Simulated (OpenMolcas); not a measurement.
# Mn²⁺ among point charges: CASSCF and CASPT2 levels and susceptibility

Aim: the splitting of the states of Mn²⁺ in the field of 6 point charges, its lowest levels with spin-orbit coupling and its magnetic susceptibility.

Program: OpenMolcas 26.06. Level of theory: state-averaged CASSCF and CASPT2, spin-orbit coupling by RASSI with atomic mean-field integrals. These are calculated values, not measurements, unless marked.

### 1 The atom as given

| Item | Value |
| --- | --- |
| Species | Mn²⁺ (manganese, Z = 25, 23 electrons) |
| Basis | ANO-RCC-VTZP [6s5p3d2f1g], 59 functions |
| Scalar Hamiltonian | DKH2, point nucleus |
| Inactive shells | 1s 2s 2p 3s 3p |
| Active space | 5 electrons in 5 orbitals (3d) |
| Some configurations of this space | 3d5 |
| Orbitals | optimised for each spin and parity, averaged over all roots |

The outer shells:

3d5
```
3d [↑ ][↑ ][↑ ][↑ ][↑ ]
```

The ion sits among 6 point charges of -1 e arranged as an octahedron (Oh), 2.02 Å from the ion.

Each step is its own input file, run in one work folder so that later steps find the files of earlier ones. Labels, J, g values, rates, χT and fits are worked out afterwards by a script from the matrices that RASSI stores. The input lists half of the charges; inversion (Group=XYZ) makes the rest.

### 2 Basis and integrals

File a.inp:

```
&GATEWAY
Coord
1

Mn 0.0 0.0 0.0
Basis=ANO-RCC-VTZP
Group=XYZ
NoMove
AngMom=0.0 0.0 0.0
AMFI
XField
3 Angstrom 0
2.020000 0.000000 0.000000 -1.000000
0.000000 2.020000 0.000000 -1.000000
0.000000 0.000000 2.020000 -1.000000
&SEWARD
```

What it wrote:

```text
Basis set label: MN.ANO-RCC...6S5P3D2F1G.

      Electronic valence basis set:
      ------------------
      Associated Effective Charge  25.000000 au
      Associated Actual Charge     25.000000 au
      Nuclear Model: Point charge

      Shell  nPrim  nBasis  Cartesian Spherical Contaminant
         s      21       6        X
         p      15       5        X
         d      10       3                 X
         f       6       2                 X
         g       4       1                 X
                  Relativistic Douglas-Kroll-Hess integrals:
                    - DKH order of Hamiltonian: 2
                    - DKH order of Properties : 0
                  Atomic mean-field integrals
```

### 3 Reference wave functions, sextets of even parity, 1 root

File a.inp:

```
&RASSCF
FileOrb=start.orb
Symmetry=1
Spin=6
nActEl=5 0 0
Inactive=3 6
Ras2=5 0
CIRoot=1 1 1
SDav=1
CIMx=300
Iter=120 100
PrWF=0.3
OrbListing=Nothing
MaxOrb=0
>>> COPY $Project.JobIph JOB001
```

start.orb holds the contracted functions of the basis, ordered by shell, or the orbitals of the step before.

What it wrote, shortened:

```text
[...]
      Number of active orbitals                  5
[...]
      Spin quantum number                      2.5
[...]
      Active orbitals                            5   0
[...]
      Number of CSFs                             1
      Number of root(s) required                 1
[...]
      Convergence after  8 iterations
[...]
      Natural orbitals and occupation numbers for root  1
      sym 1:   1.000000   1.000000   1.000000   1.000000   1.000000
::    RASSCF root number  1 Total energy:  -1159.75358732
```

### 4 CASSCF: quartets of even parity, 24 roots

File a.inp:

```
&RASSCF
FileOrb=start.orb
Symmetry=1
Spin=4
nActEl=5 0 0
Inactive=3 6
Ras2=5 0
CIRoot=24 24 1
SDav=24
CIMx=300
Iter=120 100
PrWF=0.3
OrbListing=Nothing
MaxOrb=0
>>> COPY $Project.JobIph JOB002
```

What it wrote, shortened:

```text
[...]
      Number of active orbitals                  5
[...]
      Spin quantum number                      1.5
[...]
      Active orbitals                            5   0
[...]
      Number of CSFs                            24
      Number of root(s) required                24
[...]
      Convergence after  7 iterations
[...]
      Natural orbitals and occupation numbers for root  1
      sym 1:   1.111006   1.016098   0.419468   1.570770   0.882660
      Natural orbitals and occupation numbers for root  2
      sym 1:   1.015668   1.576893   0.414146   1.105199   0.888093
      Natural orbitals and occupation numbers for root  3
      sym 1:   1.657161   1.021971   0.966980   1.013001   0.340888
::    RASSCF root number  1 Total energy:  -1159.61206833
::    RASSCF root number  2 Total energy:  -1159.61206833
::    RASSCF root number  3 Total energy:  -1159.61206833
[...]
::    RASSCF root number 21 Total energy:  -1159.50618414
::    RASSCF root number 22 Total energy:  -1159.50618414
::    RASSCF root number 23 Total energy:  -1159.50618414
::    RASSCF root number 24 Total energy:  -1159.50531845
```

### 5 Reference wave functions, doublets of even parity, 75 roots

File a.inp:

```
&RASSCF
FileOrb=start.orb
Symmetry=1
Spin=2
nActEl=5 0 0
Inactive=3 6
Ras2=5 0
CIRoot=75 75 1
SDav=75
CIMx=300
Iter=120 100
PrWF=0.3
OrbListing=Nothing
MaxOrb=0
>>> COPY $Project.JobIph JOB003
```

What it wrote, shortened:

```text
[...]
      Number of active orbitals                  5
[...]
      Spin quantum number                      0.5
[...]
      Active orbitals                            5   0
[...]
      Number of CSFs                            75
      Number of root(s) required                75
[...]
      Convergence after  7 iterations
[...]
      Natural orbitals and occupation numbers for root  1
      sym 1:   1.495976   1.017964   0.473063   1.507706   0.505290
      Natural orbitals and occupation numbers for root  2
      sym 1:   1.509504   1.005288   0.489289   1.513845   0.482074
      Natural orbitals and occupation numbers for root  3
      sym 1:   1.490085   1.510668   0.498626   1.020558   0.480063
::    RASSCF root number  1 Total energy:  -1159.55136502
::    RASSCF root number  2 Total energy:  -1159.55136502
::    RASSCF root number  3 Total energy:  -1159.55136502
[...]
::    RASSCF root number 27 Total energy:  -1159.50040240
::    RASSCF root number 28 Total energy:  -1159.50040240
::    RASSCF root number 29 Total energy:  -1159.49834282
::    RASSCF root number 30 Total energy:  -1159.49834282
```

### 6 RASSI: spin-orbit coupling between the states

File a.inp:

```
&RASSI
NrOfJobIphs=3 1 24 75
1
1 2 3 4 5 6 7 8 9 10 11 12 13 14 15 16 17 18 19 20 21 22 23 24
1 2 3 4 5 6 7 8 9 10 11 12 13 14 15 16 17 18 19 20 21 22 23 24 25 26 27
28 29 30 31 32 33 34 35 36 37 38 39 40 41 42 43 44 45 46 47 48 49 50 51
52 53 54 55 56 57 58 59 60 61 62 63 64 65 66 67 68 69 70 71 72 73 74 75
IphNames
JOB001
JOB002
JOB003
EJob
SpinOrbit
DIPRint=1.0
SOCoupling=1000.0
Subsets=2
Property=9
'ANGMOM' 1 'ANGMOM' 2 'ANGMOM' 3 'MLTPL  1' 1 'MLTPL  1' 2 'MLTPL  1' 3
'AMFI' 1 'AMFI' 2 'AMFI' 3
SOProperty=3
'ANGMOM' 1 'ANGMOM' 2 'ANGMOM' 3
```

What it wrote, shortened:

```text
SPIN-FREE ENERGIES:
  (Shifted by EMIN (a.u.) =      -1159.7535873200)
 SF State       Relative EMIN(au)   Rel lowest level(eV)    D:o, cm**(-1)      L_eff
     1             0.0000000000        0.0000000000              0.0000         0.0
     2             0.1415189858        3.8509277839          31059.8272         3.7
     3             0.1415189858        3.8509277839          31059.8272         3.7
     4             0.1415189858        3.8509277839          31059.8272         3.7
     5             0.1449014220        3.9429685623          31802.1862         4.0
     6             0.1449014220        3.9429685623          31802.1862         4.0
     7             0.1449014220        3.9429685623          31802.1862         4.0
     8             0.1461629442        3.9772963289          32079.0583         4.0
     9             0.1461629442        3.9772963289          32079.0583         4.0
    10             0.1468147297        3.9950323176          32222.1087         4.0
[...]
Eigenvalues of complex Hamiltonian:
   -----------------------------------
  (Shifted by EMIN (a.u.) =      -1159.7535873200)
 SO State       Relative EMIN(au)   Rel lowest level(eV)    D:o, cm**(-1)     J-value
     1            -0.0000655090        0.0000000000              0.0000         2.0
     2            -0.0000655090        0.0000000000              0.0000         2.0
     3            -0.0000655087        0.0000000097              0.0001         2.4
     4            -0.0000655087        0.0000000097              0.0001         1.5
     5            -0.0000655087        0.0000000097              0.0001         2.2
     6            -0.0000655087        0.0000000097              0.0001         1.7
     7             0.1413365637        3.8477464167          31034.1678         3.4
     8             0.1413365637        3.8477464167          31034.1678         3.4
     9             0.1413706501        3.8486739550          31041.6489         3.3
    10             0.1413706501        3.8486739550          31041.6489         3.3
    11             0.1413706501        3.8486739550          31041.6489         3.5
[...]
```

These steps: 25 s of run time, 1 thread, shared host.

States without spin-orbit coupling:

```tsv
state	degeneracy	E (cm-1)	free-ion L (%)
6A1	1	0	S (100)
4T1	3	31060	G (85)
4T2	3	31802	G (99)
4E	2	32079	G (100)
4A1	1	32222	G (100)
4T1	3	38035	P (85)
4T2	3	39457	D (98)
4E	2	40061	D (100)
2T2	3	44383	I (85)
2A2	1	44768	I (91)
2T1	3	45077	I (93)
2T2	3	45126	I (95)
2E	2	45317	I (99)
2A1	1	45743	I (100)
2T2	3	49817	D (59)
2E	2	51030	D (88)
2T1	3	52511	F (89)
2A2	1	53151	F (91)
4T1	3	53345	F (100)
2T2	3	53677	F (50)
4T2	3	54299	F (97)
4A2	1	54489	F (100)
2T1	3	55568	H (89)
2E	2	56020	H (67)
```

With spin-orbit coupling:

```json
{"E (cm-1)": "0.0", "Degeneracy": "6", "Label": "", "2S+1": "6", "g": ""}
{"E (cm-1)": "31034", "Degeneracy": "2", "Label": "Γ7", "2S+1": "4", "g": "2.29 2.29 2.29"}
{"E (cm-1)": "31042", "Degeneracy": "4", "Label": "Γ8", "2S+1": "4", "g": ""}
{"E (cm-1)": "31063", "Degeneracy": "4", "Label": "Γ8", "2S+1": "4", "g": ""}
{"E (cm-1)": "31088", "Degeneracy": "2", "Label": "Γ6", "2S+1": "4", "g": "2.92 2.92 2.92"}
{"E (cm-1)": "31747", "Degeneracy": "2", "Label": "Γ7", "2S+1": "4", "g": "1.71 1.71 1.71"}
{"E (cm-1)": "31784", "Degeneracy": "4", "Label": "Γ8", "2S+1": "4", "g": ""}
{"E (cm-1)": "31828", "Degeneracy": "2", "Label": "Γ6", "2S+1": "4", "g": "3.92 3.92 3.92"}
{"E (cm-1)": "31831", "Degeneracy": "4", "Label": "Γ8", "2S+1": "4", "g": ""}
{"E (cm-1)": "32076", "Degeneracy": "2", "Label": "Γ7", "2S+1": "4", "g": "2.13 2.13 2.13"}
{"E (cm-1)": "32079", "Degeneracy": "4", "Label": "Γ8", "2S+1": "4", "g": ""}
{"E (cm-1)": "32082", "Degeneracy": "2", "Label": "Γ6", "2S+1": "4", "g": "1.70 1.70 1.70"}
{"E (cm-1)": "32221", "Degeneracy": "4", "Label": "Γ8", "2S+1": "4", "g": ""}
{"E (cm-1)": "37885", "Degeneracy": "4", "Label": "Γ8", "2S+1": "4", "g": ""}
{"E (cm-1)": "37922", "Degeneracy": "2", "Label": "Γ7", "2S+1": "4", "g": "2.57 2.57 2.57"}
{"E (cm-1)": "37954", "Degeneracy": "4", "Label": "Γ8", "2S+1": "4", "g": ""}
{"E (cm-1)": "38022", "Degeneracy": "2", "Label": "Γ6", "2S+1": "4", "g": "2.66 2.66 2.66"}
{"E (cm-1)": "39406", "Degeneracy": "2", "Label": "Γ6", "2S+1": "4", "g": "1.67 1.67 1.67"}
{"E (cm-1)": "39486", "Degeneracy": "4", "Label": "Γ8", "2S+1": "4", "g": ""}
{"E (cm-1)": "39567", "Degeneracy": "4", "Label": "Γ8", "2S+1": "4", "g": ""}
{"E (cm-1)": "39580", "Degeneracy": "2", "Label": "Γ7", "2S+1": "4", "g": "4.21 4.21 4.21"}
{"E (cm-1)": "40078", "Degeneracy": "2", "Label": "Γ6", "2S+1": "4", "g": "1.63 1.63 1.63"}
{"E (cm-1)": "40116", "Degeneracy": "4", "Label": "Γ8", "2S+1": "4", "g": ""}
{"E (cm-1)": "40141", "Degeneracy": "2", "Label": "Γ7", "2S+1": "4", "g": "2.27 2.27 2.27"}
```

The table of states holds 24 of 43 computed; the rest, higher up, is left out. Principal g values are given for doublets only; a zero marks a field direction without first-order Zeeman splitting.

Powder χT (cm³ K/mol): 4.39 at 2 K, 4.39 at 5 K, 4.39 at 10 K, 4.39 at 20 K, 4.39 at 50 K, 4.39 at 100 K, 4.39 at 150 K, 4.39 at 200 K, 4.39 at 250 K, 4.39 at 300 K.

A ligand-field fit to the states below 45000 cm-1 gives 10Dq = 2730 cm-1, B = 1117 cm-1 and C = 4171 cm-1 (C/B = 3.73), with a deviation of 100 cm-1.

Orbitals of the lowest block (energies include the constant potential of the surroundings):

```tsv
shell	space	energy (hartree)	mean occupation	⟨r²⟩ (bohr²)
1s	inactive	-241.5697	2.000	0.00495
2s	inactive	-28.6060	2.000	0.0910
2p	inactive	-23.9661	6.000	0.0745
3s	inactive	-2.9577	2.000	0.840
3p	inactive	-1.5736	6.000	0.971
3d	RAS2		5.000	1.57
```

[end of part 1 of 2]

Timing: of two timed runs behind this, the shorter needed 14 s of wall time and the longer 25 s, on one thread (processor not recorded).
